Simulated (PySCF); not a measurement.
# TcH4 (quartet): changing the method, part 2 of 3


### Step 5. Revtpss (UKS)

Edit 3 changes functional: none (Hartree–Fock) → revtpss; SCF type: UHF → UKS; step after the SCF: gradient → analyze.

input.py reads:

```python
from pyscf import gto, dft

mol = gto.M(
    atom='Tc 0 0 0; H 1.3801 0.9123 -0.3311; H 0.9123 1.3801 0.3311; H -1.3803 -0.9121 -0.3308; H -0.9121 -1.3803 0.3308',
    basis='jorge-dzp',
    charge=0,
    spin=3,
    symmetry=True,
    verbose=4,
)
mf = dft.UKS(mol, xc='revtpss')
mf.level_shift = 0.3
mf.kernel()
mf.analyze()
print('orbital energies (hartree):', [e[max(0, n-3):n+3].round(4) for e, n in zip(mf.mo_energy, mol.nelec)])
```

Command:

```console
> OMP_NUM_THREADS=1 python input.py
```

The program printed:

```text
[lines on the frontier levels of each cycle are left out]
PySCF version 2.14.0

[INPUT] verbose = 4
[INPUT] num. atoms = 5
[INPUT] num. electrons = 47
[INPUT] charge = 0
[INPUT] spin (= nelec alpha-beta = 2S) = 3
[INPUT] symmetry True subgroup None
[INPUT] Mole.unit = angstrom
[INPUT] Symbol           X                Y                Z      unit          X                Y                Z       unit  Magmom
[INPUT]  1 Tc     0.000000000000   0.000000000000   0.000000000000 AA    0.000000000000   0.000000000000   0.000000000000 Bohr   0.0
[INPUT]  2 H      1.380100000000   0.912300000000  -0.331100000000 AA    2.608011024512   1.723997143441  -0.625688319843 Bohr   0.0
[INPUT]  3 H      0.912300000000   1.380100000000   0.331100000000 AA    1.723997143441   2.608011024512   0.625688319843 Bohr   0.0
[INPUT]  4 H     -1.380300000000  -0.912100000000  -0.330800000000 AA   -2.608388969737  -1.723619198216  -0.625121402006 Bohr   0.0
[INPUT]  5 H     -0.912100000000  -1.380300000000   0.330800000000 AA   -1.723619198216  -2.608388969737   0.625121402006 Bohr   0.0

nuclear repulsion = 55.7173859180422
point group symmetry = C2
symmetry origin: [-9.44870659e-18 -9.44870659e-18  0.00000000e+00]
symmetry axis x: [ 0.69676348 -0.69676348  0.17041512]
symmetry axis y: [-0.12050169  0.12050169  0.98537236]
symmetry axis z: [7.07106781e-01 7.07106781e-01 3.98094304e-18]
num. orbitals of irrep A = 36
num. orbitals of irrep B = 32
number of shells = 30
number of NR pGTOs = 139
number of NR cGTOs = 68
basis = jorge-dzp
ecp = {}

******** <class 'pyscf.dft.uks_symm.SymAdaptedUKS'> ********
method = SymAdaptedUKS
initial guess = minao
damping factor = 0
level_shift factor = 0.3
DIIS = <class 'pyscf.scf.diis.CDIIS'>
diis_start_cycle = 1
diis_space = 8
diis_damp = 0
SCF conv_tol = 1e-09
SCF conv_tol_grad = None
SCF max_cycles = 50
direct_scf = True
direct_scf_tol = 1e-13
number electrons alpha = 25  beta = 22
XC library pyscf.dft.libxc version 7.0.0
    S. Lehtola, C. Steigemann, M. J.T. Oliveira, and M. A.L. Marques.,  SoftwareX 7, 1–5 (2018)
XC functionals = revtpss
    J. P. Perdew, A. Ruzsinszky, G. I. Csonka, L. A. Constantin, and J. Sun.,  Phys. Rev. Lett. 103, 026403 (2009)
    J. P. Perdew, A. Ruzsinszky, G. I. Csonka, L. A. Constantin, and J. Sun.,  Phys. Rev. Lett. 106, 179902 (2011)
    J. P. Perdew, A. Ruzsinszky, G. I. Csonka, L. A. Constantin, and J. Sun.,  Phys. Rev. Lett. 103, 026403 (2009)
    J. P. Perdew, A. Ruzsinszky, G. I. Csonka, L. A. Constantin, and J. Sun.,  Phys. Rev. Lett. 106, 179902 (2011)
radial grids:
    Treutler-Ahlrichs [JCP 102, 346 (1995); DOI:10.1063/1.469408] (M4) radial grids

becke partition: Becke, JCP 88, 2547 (1988); DOI:10.1063/1.454033
pruning grids: <function nwchem_prune>
grids dens level: 3
symmetrized grids: True
atomic radii adjust function: <function treutler_atomic_radii_adjust>
small_rho_cutoff = 0
Freeze 0 electrons in irreps []
    47 free electrons in irreps A B
Set gradient conv threshold to 3.16228e-05
tot grids = 61408
init E= -4194.61652230689

cycle= 1 E= -4206.70795284076  delta_E= -12.1  |g|= 1.86  |ddm|= 2.41
cycle= 2 E= -4206.80817996275  delta_E= -0.1  |g|= 0.449  |ddm|= 1.58
cycle= 3 E= -4206.88547871177  delta_E= -0.0773  |g|= 0.142  |ddm|= 0.733
cycle= 4 E= -4206.89460050492  delta_E= -0.00912  |g|= 0.0442  |ddm|= 0.204
cycle= 5 E= -4206.8961511623  delta_E= -0.00155  |g|= 0.00914  |ddm|= 0.109
cycle= 6 E= -4206.89635759164  delta_E= -0.000206  |g|= 0.00558  |ddm|= 0.0441
cycle= 7 E= -4206.89647309595  delta_E= -0.000116  |g|= 0.00368  |ddm|= 0.0301
cycle= 8 E= -4206.89653068879  delta_E= -5.76e-05  |g|= 0.00258  |ddm|= 0.0202
cycle= 9 E= -4206.89656269342  delta_E= -3.2e-05  |g|= 0.00189  |ddm|= 0.0154
cycle= 10 E= -4206.89657812044  delta_E= -1.54e-05  |g|= 0.00144  |ddm|= 0.0101
cycle= 11 E= -4206.89658575934  delta_E= -7.64e-06  |g|= 0.00106  |ddm|= 0.00647
cycle= 12 E= -4206.89658952267  delta_E= -3.76e-06  |g|= 0.000712  |ddm|= 0.00412
cycle= 13 E= -4206.89659133704  delta_E= -1.81e-06  |g|= 0.000534  |ddm|= 0.00274
cycle= 14 E= -4206.8965922319  delta_E= -8.95e-07  |g|= 0.000382  |ddm|= 0.00177
cycle= 15 E= -4206.89659266874  delta_E= -4.37e-07  |g|= 0.00026  |ddm|= 0.00116
cycle= 16 E= -4206.8965928775  delta_E= -2.09e-07  |g|= 0.000184  |ddm|= 0.00078
cycle= 17 E= -4206.89659297833  delta_E= -1.01e-07  |g|= 0.000129  |ddm|= 0.000532
cycle= 18 E= -4206.89659302671  delta_E= -4.84e-08  |g|= 9.01e-05  |ddm|= 0.000361
cycle= 19 E= -4206.89659304993  delta_E= -2.32e-08  |g|= 6.22e-05  |ddm|= 0.000248
cycle= 20 E= -4206.89659306103  delta_E= -1.11e-08  |g|= 4.29e-05  |ddm|= 0.000171
cycle= 21 E= -4206.89659306628  delta_E= -5.26e-09  |g|= 3.04e-05  |ddm|= 0.000118
cycle= 22 E= -4206.89659306885  delta_E= -2.57e-09  |g|= 2.1e-05  |ddm|= 8.14e-05
cycle= 23 E= -4206.89659307007  delta_E= -1.22e-09  |g|= 1.46e-05  |ddm|= 5.61e-05
cycle= 24 E= -4206.89659307064  delta_E= -5.71e-10  |g|= 1.02e-05  |ddm|= 3.84e-05
Extra cycle  E= -4206.89659307097  delta_E= -3.37e-10  |g|= 1.56e-05  |ddm|= 8.24e-05
converged SCF energy = -4206.89659307097  <S^2> = 3.7948077  2S+1 = 4.0223415
**** SCF Summaries ****
Total Energy =                       -4206.896593070973722
Nuclear Repulsion Energy =              55.717385918042240
One-electron Energy =                -5905.433132278605626
Two-electron Energy =                 1642.819153289589622
Two-electron Coulomb Energy =         1769.338221622899937
DFT Exchange-Correlation Energy =     -126.519068333310372
Wave-function symmetry = A
alpha occupancy for each irrep:      A    B
                                    15   10
beta  occupancy for each irrep:      A    B
                                    12   10
**** MO energy ****
alpha MO #1 (A #1), energy= -748.029193487714 occ= 1
alpha MO #2 (A #2), energy= -105.208607304357 occ= 1
alpha MO #3 (B #1), energy= -97.1011836057803 occ= 1
alpha MO #4 (B #2), energy= -97.1011835676478 occ= 1
alpha MO #5 (A #3), energy= -97.0985673434506 occ= 1
alpha MO #6 (A #4), energy= -18.5988435370098 occ= 1
alpha MO #7 (B #3), energy= -15.4077583943687 occ= 1
alpha MO #8 (B #4), energy= -15.407758242617 occ= 1
alpha MO #9 (A #5), energy= -15.4033923611801 occ= 1
alpha MO #10 (A #6), energy= -9.69632894458516 occ= 1
alpha MO #11 (A #7), energy= -9.69632538817161 occ= 1
alpha MO #12 (A #8), energy= -9.69234420151398 occ= 1
alpha MO #13 (B #5), energy= -9.69149027733815 occ= 1
alpha MO #14 (B #6), energy= -9.69149015491192 occ= 1
alpha MO #15 (A #9), energy= -2.73870766112123 occ= 1
alpha MO #16 (B #7), energy= -1.80903831172341 occ= 1
alpha MO #17 (B #8), energy= -1.80903769728846 occ= 1
alpha MO #18 (A #10), energy= -1.79756116044814 occ= 1
alpha MO #19 (A #11), energy= -0.47361526516414 occ= 1
alpha MO #20 (A #12), energy= -0.391469080978436 occ= 1
alpha MO #21 (B #9), energy= -0.202020324354694 occ= 1
alpha MO #22 (B #10), energy= -0.202016575998058 occ= 1
alpha MO #23 (A #13), energy= -0.189898968606313 occ= 1
alpha MO #24 (A #14), energy= -0.182571020387852 occ= 1
alpha MO #25 (A #15), energy= -0.181987559664996 occ= 1
alpha MO #26 (B #11), energy= -0.0652689722085349 occ= 0
alpha MO #27 (B #12), energy= -0.0652668024382149 occ= 0
alpha MO #28 (A #16), energy= 0.0575803533084308 occ= 0
alpha MO #29 (A #17), energy= 0.0712706652404681 occ= 0
alpha MO #30 (A #18), energy= 0.104632163861346 occ= 0
alpha MO #31 (B #13), energy= 0.105355532311084 occ= 0
alpha MO #32 (B #14), energy= 0.105358432383357 occ= 0
alpha MO #33 (B #15), energy= 0.190639198377978 occ= 0
alpha MO #34 (B #16), energy= 0.190641470673453 occ= 0
alpha MO #35 (A #19), energy= 0.273087357100687 occ= 0
alpha MO #36 (A #20), energy= 0.439635854138803 occ= 0
alpha MO #37 (A #21), energy= 0.507512619025712 occ= 0
alpha MO #38 (B #17), energy= 0.55743880922192 occ= 0
alpha MO #39 (B #18), energy= 0.557445212698038 occ= 0
alpha MO #40 (A #22), energy= 0.585656890625432 occ= 0
alpha MO #41 (A #23), energy= 0.588274196571554 occ= 0
alpha MO #42 (B #19), energy= 0.658018109761504 occ= 0
alpha MO #43 (B #20), energy= 0.658030648385244 occ= 0
alpha MO #44 (A #24), energy= 1.03752103596977 occ= 0
alpha MO #45 (A #25), energy= 1.11967535998529 occ= 0
alpha MO #46 (A #26), energy= 1.12045289239331 occ= 0
alpha MO #47 (B #21), energy= 1.1380981840042 occ= 0
alpha MO #48 (B #22), energy= 1.13810285065877 occ= 0
alpha MO #49 (B #23), energy= 1.16302361606075 occ= 0
alpha MO #50 (B #24), energy= 1.16303735661221 occ= 0
alpha MO #51 (A #27), energy= 1.26753907247519 occ= 0
alpha MO #52 (B #25), energy= 1.56292963013613 occ= 0
alpha MO #53 (B #26), energy= 1.56294218906861 occ= 0
alpha MO #54 (A #28), energy= 1.68461973531646 occ= 0
alpha MO #55 (A #29), energy= 1.71801546756361 occ= 0
alpha MO #56 (A #30), energy= 1.87011060102805 occ= 0
alpha MO #57 (A #31), energy= 1.93024504499897 occ= 0
alpha MO #58 (A #32), energy= 2.00033565694212 occ= 0
alpha MO #59 (A #33), energy= 2.16614649948516 occ= 0
alpha MO #60 (B #27), energy= 2.2969012170949 occ= 0
alpha MO #61 (B #28), energy= 2.29692278243511 occ= 0
alpha MO #62 (B #29), energy= 2.86600119692791 occ= 0
alpha MO #63 (B #30), energy= 2.86605297475394 occ= 0
alpha MO #64 (B #31), energy= 40.494677152425 occ= 0
alpha MO #65 (B #32), energy= 40.4946785563164 occ= 0
alpha MO #66 (A #34), energy= 40.6235499847053 occ= 0
alpha MO #67 (A #35), energy= 106.126502155488 occ= 0
alpha MO #68 (A #36), energy= 1998.9889287503 occ= 0
beta  MO #1 (A #1), energy= -748.028924551034 occ= 1
beta  MO #2 (A #2), energy= -105.205890317382 occ= 1
beta  MO #3 (B #1), energy= -97.0986241751266 occ= 1
beta  MO #4 (B #2), energy= -97.0986241387819 occ= 1
beta  MO #5 (A #3), energy= -97.0974627326282 occ= 1
beta  MO #6 (A #4), energy= -18.5969219750181 occ= 1
beta  MO #7 (B #3), energy= -15.4053531143941 occ= 1
beta  MO #8 (B #4), energy= -15.405352965015 occ= 1
beta  MO #9 (A #5), energy= -15.400950083252 occ= 1
beta  MO #10 (A #6), energy= -9.69218105510764 occ= 1
beta  MO #11 (A #7), energy= -9.69217983680199 occ= 1
beta  MO #12 (B #5), energy= -9.68821393553559 occ= 1
beta  MO #13 (B #6), energy= -9.68821381458073 occ= 1
beta  MO #14 (A #8), energy= -9.68771109677633 occ= 1
beta  MO #15 (A #9), energy= -2.70295533206911 occ= 1
beta  MO #16 (A #10), energy= -1.76569119099281 occ= 1
beta  MO #17 (B #7), energy= -1.75095242976893 occ= 1
beta  MO #18 (B #8), energy= -1.750951885882 occ= 1
beta  MO #19 (A #11), energy= -0.470074533644583 occ= 1
beta  MO #20 (A #12), energy= -0.397184831887351 occ= 1
beta  MO #21 (B #9), energy= -0.166200681995115 occ= 1
beta  MO #22 (B #10), energy= -0.166195883800259 occ= 1
beta  MO #23 (A #13), energy= -0.0988796494154083 occ= 0
beta  MO #24 (A #14), energy= -0.0558068867421917 occ= 0
beta  MO #25 (A #15), energy= -0.0554470904422896 occ= 0
beta  MO #26 (B #11), energy= -0.0331405184542655 occ= 0
beta  MO #27 (B #12), energy= -0.0331337860631013 occ= 0
beta  MO #28 (A #16), energy= 0.0620542010804201 occ= 0
beta  MO #29 (A #17), energy= 0.108613439678243 occ= 0
beta  MO #30 (B #13), energy= 0.11943808217458 occ= 0
beta  MO #31 (B #14), energy= 0.119440733689864 occ= 0
beta  MO #32 (A #18), energy= 0.134256228652853 occ= 0
beta  MO #33 (B #15), energy= 0.235714903565524 occ= 0
beta  MO #34 (B #16), energy= 0.235725446798216 occ= 0
beta  MO #35 (A #19), energy= 0.291285553563776 occ= 0
beta  MO #36 (A #20), energy= 0.460748310126112 occ= 0
beta  MO #37 (A #21), energy= 0.531102286092189 occ= 0
beta  MO #38 (B #17), energy= 0.558716835598245 occ= 0
beta  MO #39 (B #18), energy= 0.558724078367084 occ= 0
beta  MO #40 (A #22), energy= 0.647211820937549 occ= 0
beta  MO #41 (A #23), energy= 0.649265932102819 occ= 0
beta  MO #42 (B #19), energy= 0.691401823231694 occ= 0
beta  MO #43 (B #20), energy= 0.69141625631831 occ= 0
beta  MO #44 (A #24), energy= 1.07781358170003 occ= 0
beta  MO #45 (A #25), energy= 1.18426380253923 occ= 0
beta  MO #46 (A #26), energy= 1.19594738411018 occ= 0
beta  MO #47 (B #21), energy= 1.19807774289812 occ= 0
beta  MO #48 (B #22), energy= 1.19809730048595 occ= 0
beta  MO #49 (B #23), energy= 1.30245690909785 occ= 0
beta  MO #50 (B #24), energy= 1.30245713321572 occ= 0
beta  MO #51 (A #27), energy= 1.31298041610351 occ= 0
beta  MO #52 (B #25), energy= 1.59011385996674 occ= 0
beta  MO #53 (B #26), energy= 1.59012772866138 occ= 0
beta  MO #54 (A #28), energy= 1.68366552743874 occ= 0
beta  MO #55 (A #29), energy= 1.72646341428031 occ= 0
beta  MO #56 (A #30), energy= 1.87085252616336 occ= 0
beta  MO #57 (A #31), energy= 1.94165206412771 occ= 0
beta  MO #58 (A #32), energy= 2.01279489207671 occ= 0
beta  MO #59 (A #33), energy= 2.20146139381266 occ= 0
beta  MO #60 (B #27), energy= 2.31804452395248 occ= 0
beta  MO #61 (B #28), energy= 2.31806649897383 occ= 0
beta  MO #62 (B #29), energy= 2.87428330647493 occ= 0
beta  MO #63 (B #30), energy= 2.87433486835985 occ= 0
beta  MO #64 (B #31), energy= 40.5018745789218 occ= 0
beta  MO #65 (B #32), energy= 40.5018759839486 occ= 0
beta  MO #66 (A #34), energy= 40.6284268720582 occ= 0
beta  MO #67 (A #35), energy= 106.131425474587 occ= 0
beta  MO #68 (A #36), energy= 1998.99000719391 occ= 0
 ** Mulliken pop alpha/beta on meta-lowdin orthogonal AOs **
 ** Mulliken pop       alpha | beta **
pop of  0 Tc 1s        0.99830 | 0.99830
pop of  0 Tc 2s        0.99810 | 0.99810
pop of  0 Tc 3s        0.99831 | 0.99827
pop of  0 Tc 4s        0.99951 | 0.99949
pop of  0 Tc 5s        0.61108 | 0.08705
pop of  0 Tc 6s        0.01068 | 0.00477
pop of  0 Tc 7s        0.00241 | 0.00149
pop of  0 Tc 8s        0.00644 | 0.00474
pop of  0 Tc 2px       0.99981 | 0.99981
pop of  0 Tc 2py       0.99981 | 0.99981
pop of  0 Tc 2pz       0.99981 | 0.99981
pop of  0 Tc 3px       0.99986 | 0.99986
pop of  0 Tc 3py       0.99986 | 0.99986
pop of  0 Tc 3pz       0.99990 | 0.99990
pop of  0 Tc 4px       0.99953 | 0.99917
pop of  0 Tc 4py       0.99953 | 0.99917
pop of  0 Tc 4pz       0.99961 | 0.99901
pop of  0 Tc 5px       0.00158 | 0.00306
pop of  0 Tc 5py       0.00158 | 0.00306
pop of  0 Tc 5pz       0.00095 | 0.00481
pop of  0 Tc 6px       0.00103 | 0.00092
pop of  0 Tc 6py       0.00103 | 0.00092
pop of  0 Tc 6pz       0.00016 | 0.00021
pop of  0 Tc 7px       0.00098 | 0.00095
pop of  0 Tc 7py       0.00098 | 0.00095
pop of  0 Tc 7pz       0.00031 | 0.00044
pop of  0 Tc 3dxy      1.00000 | 1.00000
pop of  0 Tc 3dyz      1.00000 | 1.00000
pop of  0 Tc 3dz^2     1.00000 | 1.00000
pop of  0 Tc 3dxz      1.00000 | 1.00000
pop of  0 Tc 3dx2-y2    1.00000 | 1.00000
pop of  0 Tc 4dxy      0.74248 | 0.12427
pop of  0 Tc 4dyz      0.90206 | 0.34507
pop of  0 Tc 4dz^2     0.91031 | 0.04142
pop of  0 Tc 4dxz      0.90206 | 0.34507
pop of  0 Tc 4dx2-y2    0.81037 | 0.68884
pop of  0 Tc 5dxy      0.00172 | 0.00018
pop of  0 Tc 5dyz      0.00483 | 0.00205
pop of  0 Tc 5dz^2     0.00429 | 0.00006
pop of  0 Tc 5dxz      0.00483 | 0.00205
pop of  0 Tc 5dx2-y2    0.00397 | 0.00409
pop of  0 Tc 4f-3      0.00011 | 0.00016
pop of  0 Tc 4f-2      0.00001 | 0.00006
pop of  0 Tc 4f-1      0.00006 | 0.00007
pop of  0 Tc 4f+0      0.00001 | 0.00004
pop of  0 Tc 4f+1      0.00006 | 0.00007
pop of  0 Tc 4f+2      0.00001 | 0.00002
pop of  0 Tc 4f+3      0.00011 | 0.00016
pop of  1 H 1s        0.51230 | 0.57309
pop of  1 H 2s        0.00586 | 0.01062
pop of  1 H 2px       0.00129 | 0.00110
pop of  1 H 2py       0.00033 | 0.00036
pop of  1 H 2pz       0.00061 | 0.00043
pop of  2 H 1s        0.51230 | 0.57309
pop of  2 H 2s        0.00586 | 0.01062
pop of  2 H 2px       0.00033 | 0.00036
pop of  2 H 2py       0.00129 | 0.00110
pop of  2 H 2pz       0.00061 | 0.00043
pop of  3 H 1s        0.51230 | 0.57308
pop of  3 H 2s        0.00586 | 0.01062
pop of  3 H 2px       0.00129 | 0.00110
pop of  3 H 2py       0.00033 | 0.00036
pop of  3 H 2pz       0.00061 | 0.00043
pop of  4 H 1s        0.51230 | 0.57308
pop of  4 H 2s        0.00586 | 0.01062
pop of  4 H 2px       0.00033 | 0.00036
pop of  4 H 2py       0.00129 | 0.00110
pop of  4 H 2pz       0.00061 | 0.00043
In total            25.00000 | 22.00000
 ** Mulliken atomic charges   ( Nelec_alpha | Nelec_beta ) **
charge of  0Tc =      0.42395  (    22.91845     19.65760 )
charge of  1H =     -0.10599  (     0.52039      0.58560 )
charge of  2H =     -0.10599  (     0.52039      0.58560 )
charge of  3H =     -0.10599  (     0.52039      0.58560 )
charge of  4H =     -0.10599  (     0.52039      0.58560 )
Dipole moment(X, Y, Z, Debye): -0.00004, -0.00004,  0.00000
orbital energies (hartree): [array([-0.1899, -0.1826, -0.182 , -0.0653, -0.0653,  0.0576]), array([-0.3972, -0.1662, -0.1662, -0.0989, -0.0558, -0.0554])]
```

Run time: 37 s. Hardware: 1 thread of Arm Neoverse N1, shared host; peak memory 0.35 GiB.

Result: E(SCF) = -4206.896593 Eh, ⟨S²⟩ = 3.795, μ = 0.00 D.

[end of part 2 of 3]
